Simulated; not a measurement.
# Mo (100): surface energy and levels, part 2 of 2

Aim: for Mo, compute energy, relaxation and work function or band edges of the (100) face.

The steps go on from the part before.

### 5 Relaxing the (100) slab

Input file input.yaml:

```yaml
crystal:
  lattice:
    - [3.1292881326, 0.0, 0.0]
    - [0.0, 3.1292881326, 0.0]
    - [0.0, 0.0, 27.5171525302]
  atoms:
    - { symbol: Mo, position: [0.5, 0.5, 0.272557271] }
    - { symbol: Mo, position: [0.0, 0.0, 0.3294179533] }
    - { symbol: Mo, position: [0.5, 0.5, 0.3862786355] }
    - { symbol: Mo, position: [0.0, 0.0, 0.4431393178] }
    - { symbol: Mo, position: [0.5, 0.5, 0.5] }
    - { symbol: Mo, position: [0.0, 0.0, 0.5568606822] }
    - { symbol: Mo, position: [0.5, 0.5, 0.6137213645] }
    - { symbol: Mo, position: [0.0, 0.0, 0.6705820467] }
    - { symbol: Mo, position: [0.5, 0.5, 0.727442729] }
basis:
  ecutwfc: 420
kpoints:
  mp_grid: { grid: [11, 11, 1] }
hamiltonian:
  xc: pbesol
scf:
  occupations: { method: gaussian, width: 0.1 }
output:
  forces: true
  eigenvalues: true
  write_density: true
  write_potential: true
  elf: true
  volumetric_format: npy
relax:
  adjacent_minimum: "off"
  f_tol: 0.02
  max_steps: 60
efield:
  axis: 3
  dipole_correction: true
```

Command:

```
$ dft run input.yaml --threads 1 --pin off --max-ram 2560MiB --backend cpu --events-out ev --progress --plain --runs-dir out
```

The log of the run:

```text
Warning: RAYON_NUM_THREADS=1 ignored (pool sized by the plan → 1); use --threads N
Engine: dft, x86_64-unknown-linux-gnu
Pseudopotentials: kind: paw
Pseudopotential: Mo, paw, valence charge 14, recommended cutoff 420 eV (normal), Mo.paw
Functional definition: PBEsol
  exchange = pbesol_x
  correlation = pbesol_c
Crystal: 9 atoms, lattice volume = 269.460 Å³
Basis set: ecut = 420 eV, 5315 PW (Γ), exchange–correlation on 48×48×384 points (8 copies of the dense FFT grid, shifted against one another)
Bands: 76, of which v1, the nominal top of the filled ones, is band 63 counted from 1 (62 counted from 0)
Symmetry: 8 space group operations
k-points: 21 of 121
Non-local potential: Mo, projectors of the file, l = 0: 3, l = 1: 2, l = 2: 2, l = 3: 1
PAW form: soft (Blöchl's): semilocal exchange-correlation on the pseudo side does not see the compensation charge
PAW frozen core: Mo, regenerated for the run's functional, and the local potential with it (the file was generated under x = pbe(κ = 0.804, μ = 0.2195149727645171), c = pbe(β = 0.06672455060314922))
PAW one-centre angular grid: Mo, 590 points (default); XC on 64 Gauss nodes
Initial density: superposition of atomic densities (neutral atoms: chi_scale 0, normalization atom), corrected by the library's trained network
Initial wavefunctions: pseudopotential atomic-orbital guess
Functional: x = pbesol(κ = 0.804, μ = 0.12345679012345678), c = pbesol(β = 0.046)
SCF iter   1: F=—  HF=-44072.601620 eV  |F-HF|=—  |Δ(HF+E_count)|=         —  Δρ=1.01e-2  dr2=2.68e0  ethr=1.77e-3  p=0.000 e·Å  D=1.27e-13 V/Å  ΔV_dip=-0.00 eV  dr2_dipole=1.23e-6  V_vac-E_F(+/−)=4.12/4.12 eV  ⟨swp⟩=8.0  Hψ=7323  notcnv=0
efield: sawtooth ramp at fractional position 0.9500 (placed from the atoms, in the widest stretch of the axis that holds none; the zero of the levels goes with the place), width 0.1000; the density the first Hamiltonian is built on has a dipole p = 0.000 e·Å; the dipole correction subtracts the counter field D = 1.27e-13 V/Å, which shifts the + side's vacuum level by -0.00 eV against the − side's; the planar-averaged density in the ramp window peaks in size at 9.6e-5 e/Å³
preconditioner: auto → LDOS  [metal: Δε(μ)=0.032 eV  Ē_g=3.959 eV  σ=0.100 eV  W_gap=0.18  n_scr=64 (ndim 8)  ℏωp=16.6 eV  f_vac=0.424  D(μ)=6.69/eV (n_scr^D=38)  β→1.0]
SCF iter   2: F=—  HF=-44072.561639 eV  |F-HF|=—  |Δ(HF+E_count)|=   4.00e-2  Δρ=6.99e-3  dr2=4.90e-1  ethr=1.77e-3  p=0.000 e·Å  D=4.78e-6 V/Å  ΔV_dip=-0.00 eV  dr2_dipole=4.45e-6  V_vac-E_F(+/−)=4.06/4.06 eV  ⟨swp⟩=2.0  Hψ=1990  notcnv=0  defer=96
SCF iter   3: F=—  HF=-44072.533830 eV  |F-HF|=—  |Δ(HF+E_count)|=   2.78e-2  Δρ=2.59e-3  dr2=3.55e-2  ethr=3.89e-4  p=0.000 e·Å  D=4.05e-6 V/Å  ΔV_dip=-0.00 eV  dr2_dipole=2.12e-7  V_vac-E_F(+/−)=4.06/4.06 eV  ⟨swp⟩=2.0  Hψ=2153  notcnv=0  defer=106
SCF iter   4: F=—  HF=-44072.530460 eV  |F-HF|=—  |Δ(HF+E_count)|=   3.37e-3  Δρ=5.72e-4  dr2=3.31e-3  ethr=2.82e-5  p=0.000 e·Å  D=2.87e-6 V/Å  ΔV_dip=-0.00 eV  dr2_dipole=8.52e-8  V_vac-E_F(+/−)=4.05/4.05 eV  ⟨swp⟩=2.8  Hψ=2132  notcnv=0  defer=106
SCF iter   5: F=—  HF=-44072.530828 eV  |F-HF|=—  |Δ(HF+E_count)|=   3.69e-4  Δρ=1.44e-4  dr2=8.76e-5  ethr=2.63e-6  p=0.000 e·Å  D=1.31e-6 V/Å  ΔV_dip=-0.00 eV  dr2_dipole=2.78e-9  V_vac-E_F(+/−)=4.04/4.04 eV  ⟨swp⟩=2.1  Hψ=2138  notcnv=0  defer=38
SCF iter   6: F=—  HF=-44072.530842 eV  |F-HF|=—  |Δ(HF+E_count)|=   1.32e-5  Δρ=6.92e-5  dr2=2.36e-5  ethr=7.94e-9  p=0.000 e·Å  D=7.85e-7 V/Å  ΔV_dip=-0.00 eV  dr2_dipole=2.06e-11  V_vac-E_F(+/−)=4.04/4.04 eV  ⟨swp⟩=22.2  Hψ=18349  notcnv=0
iter 7 did not close the SCF: its close was put off until two iterations running show no level that it waits for move by more than its bar (scf_convergence_deferred on its scf_iter line)
SCF iter   7: F=-44072.530845 eV  HF=-44072.530849 eV  |F-HF|=3.81e-6  |Δ(HF+E_count)|=   6.97e-6  Δρ=3.30e-5  dr2=6.24e-6  ethr=7.94e-9  p=0.000 e·Å  D=3.72e-7 V/Å  ΔV_dip=-0.00 eV  dr2_dipole=1.56e-11  V_vac-E_F(+/−)=4.04/4.04 eV  ⟨swp⟩=15.5  Hψ=16053  notcnv=0
SCF iter   8: F=-44072.530849 eV  HF=-44072.530849 eV  |F-HF|=3.36e-8  |Δ(HF+E_count)|=   5.66e-7  Δρ=9.47e-6  dr2=3.79e-7  ethr=4.95e-9  p=0.000 e·Å  D=1.91e-7 V/Å  ΔV_dip=-0.00 eV  dr2_dipole=7.73e-11  V_vac-E_F(+/−)=4.04/4.04 eV  ⟨swp⟩=11.4  Hψ=13442  notcnv=0
WARN: efield: at this solve's end the planar-averaged density reaches 1.03e-5 e/Å³ inside the ramp window [0.9137, 0.0863] (bound 1e-5 e/Å³), and -4.52e-7 e/Å³ on another of its planes; the window's nearer edge stands 5.12 Å from this solve's nearest atom along the axis. Its work functions, free energy, forces, stress, dipole, levels and responses can be off, and this figure does not tell by how much. A short vacuum, a low `basis.ecutwfc` or `basis.ecutrho_ratio` and negative occupations (`scf.occupations.method`) can put density there. See the manual's quickstart, § The vacuum guard
SCF 1 converged in 8 iterations: F = -44072.530849 eV  dr2 = 3.79e-7
relax step   1: F+E_penalty+E_count = -44072.53084922 eV  Δ(F+E_penalty+E_count) = +0.000e0 eV  max|allowed force component| = 1.655e0 eV/Å  Δτ_max = 0.0000 Å  (8 SCF iters, dr2 threshold 1.00e-5 eV, accepted)
[... 13 lines left out ...]
relax step   2: F+E_penalty+E_count = -44072.70915878 eV  Δ(F+E_penalty+E_count) = -1.783e-1 eV  max|allowed force component| = 1.280e0 eV/Å  Δτ_max = 0.1978 Å  (7 SCF iters, dr2 threshold 1.00e-4 eV, accepted)
[... 9 lines left out ...]
relax step   3: F+E_penalty+E_count = -44072.85436927 eV  Δ(F+E_penalty+E_count) = -1.452e-1 eV  max|allowed force component| = 2.120e-1 eV/Å  Δτ_max = 0.1124 Å  (6 SCF iters, dr2 threshold 1.00e-4 eV, accepted)
[... 12 lines left out ...]
relax step   4: F+E_penalty+E_count = -44072.87302322 eV  Δ(F+E_penalty+E_count) = -1.865e-2 eV  max|allowed force component| = 3.250e-2 eV/Å  Δτ_max = 0.0532 Å  (8 SCF iters, dr2 threshold 2.81e-6 eV, accepted)
[... 9 lines left out ...]
relax step   5: F+E_penalty+E_count = -44072.87310276 eV  Δ(F+E_penalty+E_count) = -7.953e-5 eV  max|allowed force component| = 4.287e-3 eV/Å  Δτ_max = 0.0026 Å  (6 SCF iters, accepted)
WARN: The output density's exchange-correlation potential varies sharply where the density is thin. Do not read a vacuum level from v_tot or v_xc, or from such a field of the output density. On a cell that repeats whose density bears no net charge and no dipole along the vacuum's axis use v_es (v_loc + v_h of the components); under efield.dipole_correction with no amplitude use v_es + v_field, which holds any external_charges[].barrier, or the levels of the report's work_function block, which leave it out; under a non-zero efield.amplitude the vacuum is tilted and has no level; on a cell that repeats and bears such a dipole with no correction it is tilted too, and efield.dipole_correction with no amplitude gives each side of its ramp a level where efield: is served; in a cell that repeats whose density bears a net charge (total_charge, or a fill off its count) it is curved and has none; of a slab under crystal.periodic whose density bears no net charge use v_es, which has a level on each side, short of where the two are joined; of another it falls or rises all the way out and has none; of a slab beside external_charges read slab_vacuum_level instead, which it has where they leave it neutral. The grid or the basis barely resolves most such structure, and the values can differ between equally converged runs; as a rule a tighter scf.convergence.dr2_threshold does not remove it. Where the density itself ripples (under the LDA too) a higher basis.ecutwfc lessens it. The files hold the spikes' plane waves up to the density's cutoff. Files: v_tot_of_output_density and the like, and their columns of v_z.tsv (output.write_potential); v_xc_of_output_density and the like, and their columns of v_comp_z.tsv (output.write_potential_components). Measured: with its Gaussian average of σ = 0.25 Å subtracted twice, the exchange-correlation potential is over 0.1 eV at 1124 of the grid points where the equally averaged density (valence and model cores) is under 1e-3 e/Å³, and 1.24 eV at the most among them, at an averaged density of 1.1e-7 e/Å³. The input density's (outcome.potential() and, of a run that writes arrays, v_tot and v_xc) is over 0.1 eV, so measured, at 13 points of its own thin density, 0.124 eV at the most. See output.write_potential in the manual, Limitations
SCF converged after 6 iterations
Free energy (F): -44072.873103 eV
Harris-Foulkes:  -44072.873103 eV  (|F-HF|=2.40e-8)
Internal energy: -44072.839058 eV  (E = F + TS)
E sigma→0 (E₀):  -44072.856080 eV
Entropy (-TS):   -0.034045 eV (-3.783 meV/atom)
Fermi energy:    9.064683 eV
Dipole field:    D = -0.000001 V/Å  (p = -0.000001 e·Å, saw-weighted, corrected)
Work function:   Φ+ = 3.9948 eV   Φ− = 3.9948 eV
Levels:          The Fermi level and band energies are counted from a zero that moves with the ramp; work functions are not
--- Per-component energies (eV) ---
  E_band       = -1988.286510
  E_kinetic    = 3972.120837
  E_local      = -171979.153728  (includes V_loc(G=0)·N_el)
  E_nonlocal   = 1307.399551
  E_hartree    = 84036.995907
  E_xc         = -1639.481788
  E_vxc        = -2053.379084  (∫ρ·V_xc dr)
  E_paw        = -28296.349590  (= ΣΔE_a)
  E_vpaw       = -1309.254780  (= ΣTr[D̂ρ^β])
  E_aug_tail   = 0.000357  (compensation charges beyond the density's cutoff)
  E_efield     = 0.000000  (sawtooth field / dipole correction)
  E_vefield    = 0.000000  (∫n·V_field dr)
  E_ewald      = 68523.745702
  E_core_change = 1.883694  (= ΣΔE_core)
  E_smearing   = -0.034045  (= −TS)
  E_closure    = 0.000000  (closes the sum)
  Σ components = -44072.873103   (vs F -44072.873103, Δ=0.00e0)
--- Forces (eV/Å), atoms counted from 1 ---
  atom   1  Mo    -0.00000000     0.00000000    -0.00123444
  atom   2  Mo     0.00000000     0.00000000    -0.00271244
  atom   3  Mo     0.00000000     0.00000000     0.00068072
  atom   4  Mo    -0.00000000     0.00000000     0.00428711
  atom   5  Mo    -0.00000000     0.00000000    -0.00000130
  atom   6  Mo    -0.00000000     0.00000000    -0.00428522
  atom   7  Mo     0.00000000     0.00000000    -0.00068033
  atom   8  Mo     0.00000000     0.00000000     0.00271290
  atom   9  Mo     0.00000000     0.00000000     0.00123456
  max |Σ_I F_I| component: 1.55e-6 eV/Å
--- Band table (eV; the first three rows and the last of 21) ---
  k-point 0: bands = ["-52.1081", "-52.0244", "-51.9639", "-51.8233", "-51.7856", "-51.6908", "-51.6419", "-51.3735", "-51.3734", "-26.3901", "-26.3524", "-26.3524", "-26.3497", "-26.2755", "-26.2438", "-26.2438", "-26.1364", "-26.1364", "-26.1065", "-26.0261", "-25.9492", "-25.9492", "-25.8362", "-25.8065", "-25.8065", "-25.5931", "-25.5583", "-25.5583", "-25.4122", "-25.4122", "-25.3830", "-25.3256", "-25.1463", "-25.1463", "-25.1448", "-25.1448", "1.9951", "2.6931", "3.5529", "3.6310", "3.7036", "3.8621", "4.2799", "4.3837", "4.6901", "4.9959", "5.2739", "5.5343", "5.6549", "6.4471", "7.6659", "7.6659", "7.7271", "7.7271", "7.7312", "7.8633", "7.9484", "7.9484", "7.9505", "8.3478", "8.3478", "8.3597", "8.7850", "8.7850", "9.0181", "9.0217", "9.1135", "9.1585", "9.4990", "9.4990", "10.0883", "10.1434", "10.5272", "10.5272", "10.6525", "10.8781"]
[... 3 lines left out ...]
--- Relaxed structure (5 steps of the walk, 5 accepted, 0 SCFs on fresh bases) ---
  F+E_penalty+E_count = -44072.87310276 eV   max|allowed force component| = 4.287e-3 eV/Å
  atoms:
    - { symbol: Mo, position: [0.49999999999999994, 0.49999999999999994, 0.2784403262034298] }
    - { symbol: Mo, position: [-5.812612195778981e-35, 0.0, 0.3281997216812098] }
    - { symbol: Mo, position: [0.49999999999999994, 0.49999999999999994, 0.3866167279236428] }
    - { symbol: Mo, position: [-2.735346915660703e-35, 0.0, 0.4432634598474321] }
    - { symbol: Mo, position: [0.49999999999999994, 0.49999999999999994, 0.5000000018023097] }
    - { symbol: Mo, position: [-3.043073443672531e-34, 0.0, 0.556736536378981] }
    - { symbol: Mo, position: [0.49999999999999994, 0.49999999999999994, 0.613383269806901] }
    - { symbol: Mo, position: [-1.5352134564145688e-33, 0.0, 0.671800279415197] }
    - { symbol: Mo, position: [0.49999999999999994, 0.49999999999999994, 0.7215596769408957] }
```

Run time: 8.2 min. Hardware: 1 thread of Intel Xeon at 2.50GHz (Skylake/Cascade Lake), shared host; peak memory 0.67 GiB.

Step by step:

| step | energy from step 1 (eV/cell) | largest force component (eV/Å) |
| --- | --- | --- |
| 1 | 0.0000 | 1.6549 |
| 2 | -0.1783 | 1.2795 |
| 3 | -0.3235 | 0.2120 |
| 4 | -0.3422 | 0.0325 |
| 5 | -0.3423 | 0.0043 |

Step 1 is the start.

This gives work function 3.99 eV.

Plane-averaged electrostatic potential energy of an electron across the slab, counted from the Fermi level:

(z (Å), V (eV)): (1.72, 4.00), (2.29, 3.99), (2.58, 3.99), (3.15, 3.99), (3.73, 3.99), (4.30, 3.97), (4.59, 3.95), (5.16, 3.85), (5.73, 3.48), (6.02, 3.03), (6.59, 0.52), (7.17, -9.36), (7.74, -16.44), (8.03, -14.58), (8.60, -13.97), (9.17, -16.15), (9.46, -12.45), (10.03, -9.84), (10.61, -16.52), (11.18, -11.06), (11.47, -9.35), (12.04, -15.94), (12.61, -12.85), (12.90, -9.51), (13.47, -14.71), (14.05, -14.71), (14.62, -9.51), (14.91, -12.85), (15.48, -15.94), (16.05, -9.35), (16.34, -11.06), (16.91, -16.52), (17.48, -9.84), (18.06, -12.45), (18.34, -16.15), (18.92, -13.97), (19.49, -14.58), (19.78, -16.44), (20.35, -9.36), (20.92, 0.52), (21.50, 3.03), (21.78, 3.48), (22.36, 3.85), (22.93, 3.95), (23.22, 3.97), (23.79, 3.99), (24.36, 3.99), (24.94, 3.99), (25.22, 3.99), (25.80, 4.00)

Density in a lattice plane of the grid's cell (edges 3.13 and 27.52 Å, at 0.500 of the third edge), which holds Mo.

Ten even steps from '0' (0.00 e/Å³) to '9' (6.34 e/Å³):
```
000000
000000
000000
000000
001310
002520
000100
005950
000000
007970
000000
005950
000100
002520
001310
000000
000000
000000
000000
000000
```
Columns run along the first of these edges and rows up along the second, over one cell in 6 and 20 even steps from the bottom left corner. Atoms in the plane (fractional): Mo at (0.50, 0.28), Mo at (0.50, 0.39), Mo at (0.50, 0.50), Mo at (0.50, 0.61), Mo at (0.50, 0.72).

ELF in the same plane.

Values, 12 rows by 6 columns:
```
0.00 0.00 0.00 0.00 0.00 0.00
0.03 0.02 0.01 0.01 0.01 0.02
0.32 0.18 0.42 0.58 0.42 0.18
0.34 0.44 0.44 0.36 0.44 0.44
0.47 0.32 0.30 0.42 0.30 0.32
0.35 0.18 0.69 0.24 0.69 0.18
0.47 0.32 0.30 0.42 0.30 0.32
0.34 0.44 0.44 0.36 0.44 0.44
0.32 0.18 0.42 0.58 0.42 0.18
0.03 0.02 0.01 0.01 0.01 0.02
0.00 0.00 0.00 0.00 0.00 0.00
0.00 0.00 0.00 0.00 0.00 0.00
```
Columns run along the first of these edges and rows up along the second, over one cell in 6 and 12 even steps from the bottom left corner. Atoms in the plane (fractional): Mo at (0.50, 0.28), Mo at (0.50, 0.39), Mo at (0.50, 0.50), Mo at (0.50, 0.61), Mo at (0.50, 0.72).

Both are smooth fields of the valence electrons: close to the nuclei they are not physical.

Outside the cores ELF peaks at 0.48 between the atoms, 1.7 Å from Mo.

### 6 Surface energy and levels of (100)

The surface energy is (E_slab − N·E_bulk) / 2A, with N = 9 atoms and A = 9.79 Å².

|  | as cut | relaxed |
| --- | --- | --- |
| surface energy, mean of both faces | 3.85 J/m² | 3.57 J/m² |
| work function | 4.04 eV | 3.99 eV |
| dipole along +c (e·Å/cell) | 0.000 | 0.000 |

Spacings of the planes, from the bottom up:

| plane | atoms | spacing to the next, as cut (Å) | relaxed (Å) | change (%) | rumpling (Å) |
| --- | --- | --- | --- | --- | --- |
| 1 | Mo | 1.565 | 1.369 | -12.5 | 0.000 |
| 2 | Mo | 1.565 | 1.607 | +2.7 | 0.000 |
| 3 | Mo | 1.565 | 1.559 | -0.4 | 0.000 |
| 4 | Mo | 1.565 | 1.561 | -0.2 | 0.000 |
| 5 | Mo | 1.565 | 1.561 | -0.2 | 0.000 |
| 6 | Mo | 1.565 | 1.559 | -0.4 | 0.000 |
| 7 | Mo | 1.565 | 1.607 | +2.7 | 0.000 |
| 8 | Mo | 1.565 | 1.369 | -12.5 | 0.000 |
| 9 | Mo |  |  |  | 0.000 |

### 7 Results

What follows sums up all 2 parts.

| quantity | value |
| --- | --- |
| surface energy, (100), cut with Mo on top | 3.57 J/m² |
| work function, (100), cut with Mo on top | 3.99 eV |

**Reading.** On (100) the top spacing contracts by 12.5 %, and relaxation gains 0.285 J/m² a face. In some runs the vacuum holds more charge than the dipole correction wants, so vacuum levels can be off.
